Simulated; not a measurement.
# Ag: response to strain

Ag is deformed so: zz strain of +2 %. What stress and forces result, by LAPW, PAW and all-electron datasets made for the crystal?

Program: an electronic-structure code. Level of theory: DFT LDA, scalar-relativistic. These are calculated values, not measurements.

### Step 1. The structure to begin with

Symmetry: P6_3/mmc, No. 194, hexagonal system. Conventional cell: a = 2.930 Å, b = 2.930 Å, c = 4.790 Å, α = 90.00°, β = 90.00°, γ = 120.00°. Ag (site symmetry -6m2) has 12 Ag at 2.93 Å as nearest neighbours.

As a file:

```
CELL_PARAMETERS angstrom
2.93000 0.00000 0.00000
-1.46500 2.53745 0.00000
0.00000 0.00000 4.79000
ATOMIC_POSITIONS crystal
Ag 0.33333 0.66667 0.25000
Ag 0.66667 0.33333 0.75000
```

Atoms are numbered in the order of the input: Ag1, Ag2.

### Step 2. The deformed structure

Space group P6_3/mmc before, P6_3/mmc after.

### Step 3. Full-potential LAPW

Input file input.yaml:

```yaml
crystal:
  lattice:
    - [2.9299980804, 0.0, 0.0]
    - [-1.4649990402, 2.5374527707, 0.0]
    - [0.0, 0.0, 4.8858]
  atoms:
    - { symbol: Ag, position: [0.3333333333, 0.6666666667, 0.25] }
    - { symbol: Ag, position: [0.6666666667, 0.3333333333, 0.75] }
kpoints:
  mp_grid: { grid: [14, 14, 8] }
  band_path:
    path:
      - [0.0, 0.0, 0.0]
      - [0.5, 0.0, 0.0]
      - [0.3333333333, 0.3333333333, 0.0]
      - [0.0, 0.0, 0.0]
      - [0.0, 0.0, 0.5]
      - [0.5, 0.0, 0.5]
      - [0.3333333333, 0.3333333333, 0.5]
      - [0.0, 0.0, 0.5]
      - [0.5, 0.0, 0.5]
    npoints: 5
scf:
  occupations: { method: fermi_dirac, width: 0.05 }
hamiltonian:
  xc: lda
  pseudopotentials: { kind: all_electron, lapw: { basis_error: 0.00025 } }
output:
  forces: true
  stress: true
  eigenvalues: true
```

Command:

```sh
$ dft run input.yaml --threads 1 --pin off --max-ram 3072MiB --backend cpu --events-out ev --progress --plain --runs-dir out
```

The log of the run (excerpt; [...] marks lines left out):

```text
LAPW: plane waves up to 8.385 Å⁻¹, error target 2.5e-4 eV per atom; small_component_spin mean_spin; Ag in spheres of 1.465 Å, 19 of its electrons in bands, Dirac shells []
[...]
Pseudopotentials: kind: all_electron
Pseudopotential: Ag, LAPW, valence charge 19, Koelling and Harmon's equation, gaussian nucleus
Functional definition: SPW92
[...]
Crystal: 2 atoms, lattice volume = 36.325 Å³
Basis set: ecut = 267.88730171499026 eV, 373 PW (Γ), exchange–correlation at level 2
Bands: 23, of which v1, the nominal top of the filled ones, is band 19 counted from 1 (18 counted from 0)
Symmetry: 24 space group operations
Space group: P63/mmc (ITA 194), of the structure as read, at distance tolerance 3.3e-5 Å
k-points: 120 of 1568
[...]
SCF iter   1: F=—  HF=-289048.442991 eV  |F-HF|=—  |Δ(HF+E_count)|=         —  Δρ=1.95e-2  dr2=8.47e-2  ethr=2.20e-4  ⟨swp⟩=3.0  Hψ=19042  notcnv=0
[...]
SCF iter   8: F=-289047.891170 eV  HF=-289047.891170 eV  |F-HF|=5.76e-9  |Δ(HF+E_count)|=   1.22e-7  Δρ=4.63e-6  dr2=9.31e-9  ethr=4.37e-10  ⟨swp⟩=2.0  Hψ=8033  notcnv=0
[...]
NSCF: frozen V_eff on 41 k-points
SCF converged after 8 iterations
Free energy (F): -289047.891170 eV
[...]
E sigma→0 (E₀):  -289047.888484 eV
Entropy (-TS):   -0.005372 eV (-2.686 meV/atom)
Fermi energy:    16.864033 eV
[...]
--- Forces (eV/Å), atoms counted from 1 ---
  atom   1  Ag     0.00000000     0.00000000     0.00000000
  atom   2  Ag    -0.00000000    -0.00000000     0.00000000
[...]
--- Stress (GPa, compression-positive) ---
      -11.400387      -0.000000       0.000000
       -0.000000     -11.400387       0.000000
        0.000000       0.000000     -12.892257
  P = ⅓ Tr σ = -11.8977 GPa (-118.977 kbar)
--- Band table (eV; the first three rows and the last of 120) ---
  k-point 0: bands = ["-74.6405", "-74.6290", "-38.2442", "-38.1366", "-38.1366", "-38.1235", "-38.1191", "-38.1191", "9.5013", "10.8819", "12.2973", "12.4652", "12.4652", "12.6642", "12.6642", "13.0697", "13.0697", "13.9290", "13.9290", "16.4923", "19.8411", "32.4742", "33.6818"]
[...]
```

It took 36 s on 1 thread of Arm Neoverse V2, shared host; peak memory 0.51 GiB.

This run gives: pressure -11.90 GPa; no gap.

### Step 4. PAW with frozen cores

Input file input.yaml:

```yaml
crystal:
  lattice:
    - [2.9299980804, 0.0, 0.0]
    - [-1.4649990402, 2.5374527707, 0.0]
    - [0.0, 0.0, 4.8858]
  atoms:
    - { symbol: Ag, position: [0.3333333333, 0.6666666667, 0.25] }
    - { symbol: Ag, position: [0.6666666667, 0.3333333333, 0.75] }
kpoints:
  mp_grid: { grid: [14, 14, 8] }
scf:
  occupations: { method: fermi_dirac, width: 0.05 }
hamiltonian:
  xc: lda
  pseudopotentials: { kind: paw }
output:
  forces: true
  stress: true
  eigenvalues: true
  efg: { contact_densities: true }
```

Command:

```sh
$ dft run input.yaml --threads 1 --pin off --max-ram 3072MiB --backend cpu --events-out ev --progress --plain --runs-dir out
```

The log of the run (excerpt; [...] marks lines left out):

```text
Ag: output.efg is read without spin–orbit coupling, which moves field gradients at and beside such atoms by some per cent and up to a factor of two; PAW files take it under magnetization.noncollinear and magnetization.spin_orbit
[...]
Pseudopotentials: kind: paw
Pseudopotential: Ag, paw, valence charge 19, recommended cutoff 420 eV (normal)
[... 1 set-up line as earlier in the session ...]
[...]
Crystal: 2 atoms, lattice volume = 36.325 Å³
Basis set: ecut = 420 eV, 701 PW (Γ)
Bands: 23, of which v1, the nominal top of the filled ones, is band 19 counted from 1 (18 counted from 0)
[... 2 set-up lines as earlier in the session ...]
k-points: 120 of 1568
[...]
SCF iter   1: F=—  HF=-14916.123192 eV  |F-HF|=—  |Δ(HF+E_count)|=         —  Δρ=1.35e-2  dr2=5.74e-2  ethr=1.77e-3  ⟨swp⟩=4.8  Hψ=10358  notcnv=0
[...]
Free energy (F): -14916.106675 eV
[...]
E sigma→0 (E₀):  -14916.103996 eV
Entropy (-TS):   -0.005358 eV (-2.679 meV/atom)
Fermi energy:    15.509677 eV
[...]
--- Forces (eV/Å), atoms counted from 1 ---
  atom   1  Ag     0.00000000     0.00000000     0.00000000
  atom   2  Ag    -0.00000000    -0.00000000     0.00000000
[...]
--- Stress (GPa, compression-positive) ---
      -11.395545      -0.000000       0.000000
       -0.000000     -11.395545       0.000000
        0.000000       0.000000     -12.889448
  P = ⅓ Tr σ = -11.8935 GPa (-118.935 kbar)
--- PAW observables at the nuclei: V_zz in 10²¹ V/m², potentials from the cell's mean, atoms counted from 1 ---
  atom   1  Ag V_zz =    +0.479377   η = 0.0000   by run symmetry: allowed
            electrostatic potential = -7481.539617 V   contact ρ = 944547.194834 e/Å³
  atom   2  Ag V_zz =    +0.479377   η = 0.0000   by run symmetry: allowed
            electrostatic potential = -7481.539617 V   contact ρ = 944547.194834 e/Å³
--- Band table (eV; the first three rows and the last of 120) ---
[... band rows left out ...]
[...]
```

Wall time 4.9 s (1 thread of Arm Neoverse V2, shared host); peak memory 0.36 GiB.

In short: pressure -11.89 GPa; no gap; Vzz Ag1 0.48 (η = 0.00) (10²¹ V/m²).

### Step 5. Datasets made for this crystal

input.yaml: that of step 4 with these lines changed.

```diff
@@ -14,3 +14,3 @@
   xc: lda
-  pseudopotentials: { kind: paw }
+  pseudopotentials: { kind: all_electron, datasets: crystal }
 output:
```

Command:

```sh
$ dft run input.yaml --threads 1 --pin off --max-ram 3072MiB --backend cpu --events-out ev --progress --plain --runs-dir out
```

The log of the run (excerpt; [...] marks lines left out):

```text
[...]
Ag: output.efg is read without spin–orbit coupling, which moves field gradients at and beside such atoms by some per cent and up to a factor of two; PAW files take it under magnetization.noncollinear and magnetization.spin_orbit
[...]
[... 1 set-up line as earlier in the session ...]
Pseudopotential: Ag, paw, valence charge 19, recommended cutoff 260 eV (normal), Koelling and Harmon's equation, gaussian nucleus
[... 1 set-up line as earlier in the session ...]
[...]
Crystal: 2 atoms, lattice volume = 36.325 Å³
Basis set: ecut = 260 eV, 337 PW (Γ)
Bands: 15, of which v1, the nominal top of the filled ones, is band 11 counted from 1 (10 counted from 0)
[... 2 set-up lines as earlier in the session ...]
k-points: 120 of 1568
[...]
  atom   1  Ag     0.00000000     0.00000000     0.00000000
  atom   2  Ag    -0.00000000    -0.00000000     0.00000000
[...]
--- Stress (GPa, compression-positive) ---
      -11.396615      -0.000000       0.000000
       -0.000000     -11.396615       0.000000
        0.000000       0.000000     -12.888197
  P = ⅓ Tr σ = -11.8938 GPa (-118.938 kbar)
  It holds what live shells' own plane waves past their cutoff add
--- PAW observables at the nuclei: V_zz in 10²¹ V/m², potentials from the cell's mean, atoms counted from 1 ---
  atom   1  Ag V_zz =    +0.491175   η = 0.0000   by run symmetry: allowed
            electrostatic potential = -7477.436175 V   contact ρ = 944528.061015 e/Å³
  atom   2  Ag V_zz =    +0.491175   η = 0.0000   by run symmetry: allowed
            electrostatic potential = -7477.436175 V   contact ρ = 944528.061015 e/Å³
--- Band table (eV; the first three rows and the last of 120) ---
  k-point 0: bands = ["9.5013", "10.8820", "12.2974", "12.4652", "12.4652", "12.6642", "12.6642", "13.0697", "13.0697", "13.9291", "13.9291", "16.4923", "19.8412"]
[...]
```

Wall time 9.7 s (1 thread of Arm Neoverse V2, shared host); peak memory 0.43 GiB.

This run gives: pressure -11.89 GPa; no gap; Vzz Ag1 0.49 (η = 0.00) (10²¹ V/m²).

### Step 6. Side by side

Stress (GPa, compression positive):

```
          method      xx      yy      zz    yz    xz    xy
            LAPW  -11.40  -11.40  -12.89  0.00  0.00  0.00
             PAW  -11.40  -11.40  -12.89  0.00  0.00  0.00
crystal datasets  -11.40  -11.40  -12.89  0.00  0.00  0.00
```

| method | pressure (GPa) | Vzz Ag1 (10²¹ V/m²) | SCF cycles, all passes |
| --- | --- | --- | --- |
| LAPW | -11.90 | – | 8 |
| PAW | -11.89 | 0.48 | 6 |
| crystal datasets | -11.89 | 0.49 | 8 |

### Step 7. Summary of results

| quantity | value |
| --- | --- |
| pressure | LAPW -11.90, PAW -11.89, crystal datasets -11.89 GPa |
| largest shear or deviatoric stress (LAPW) | 0.99 GPa |

What this shows: The largest part of the stress beyond the pressure is 0.99 GPa in size, in the zz component; the atoms are carried along and not relaxed. No run of the undeformed cell stands beside it, so the pressure holds what the given cell had before the change. PAW: stress within 0.01 GPa of LAPW. Crystal datasets: stress within 0.01 GPa of LAPW.
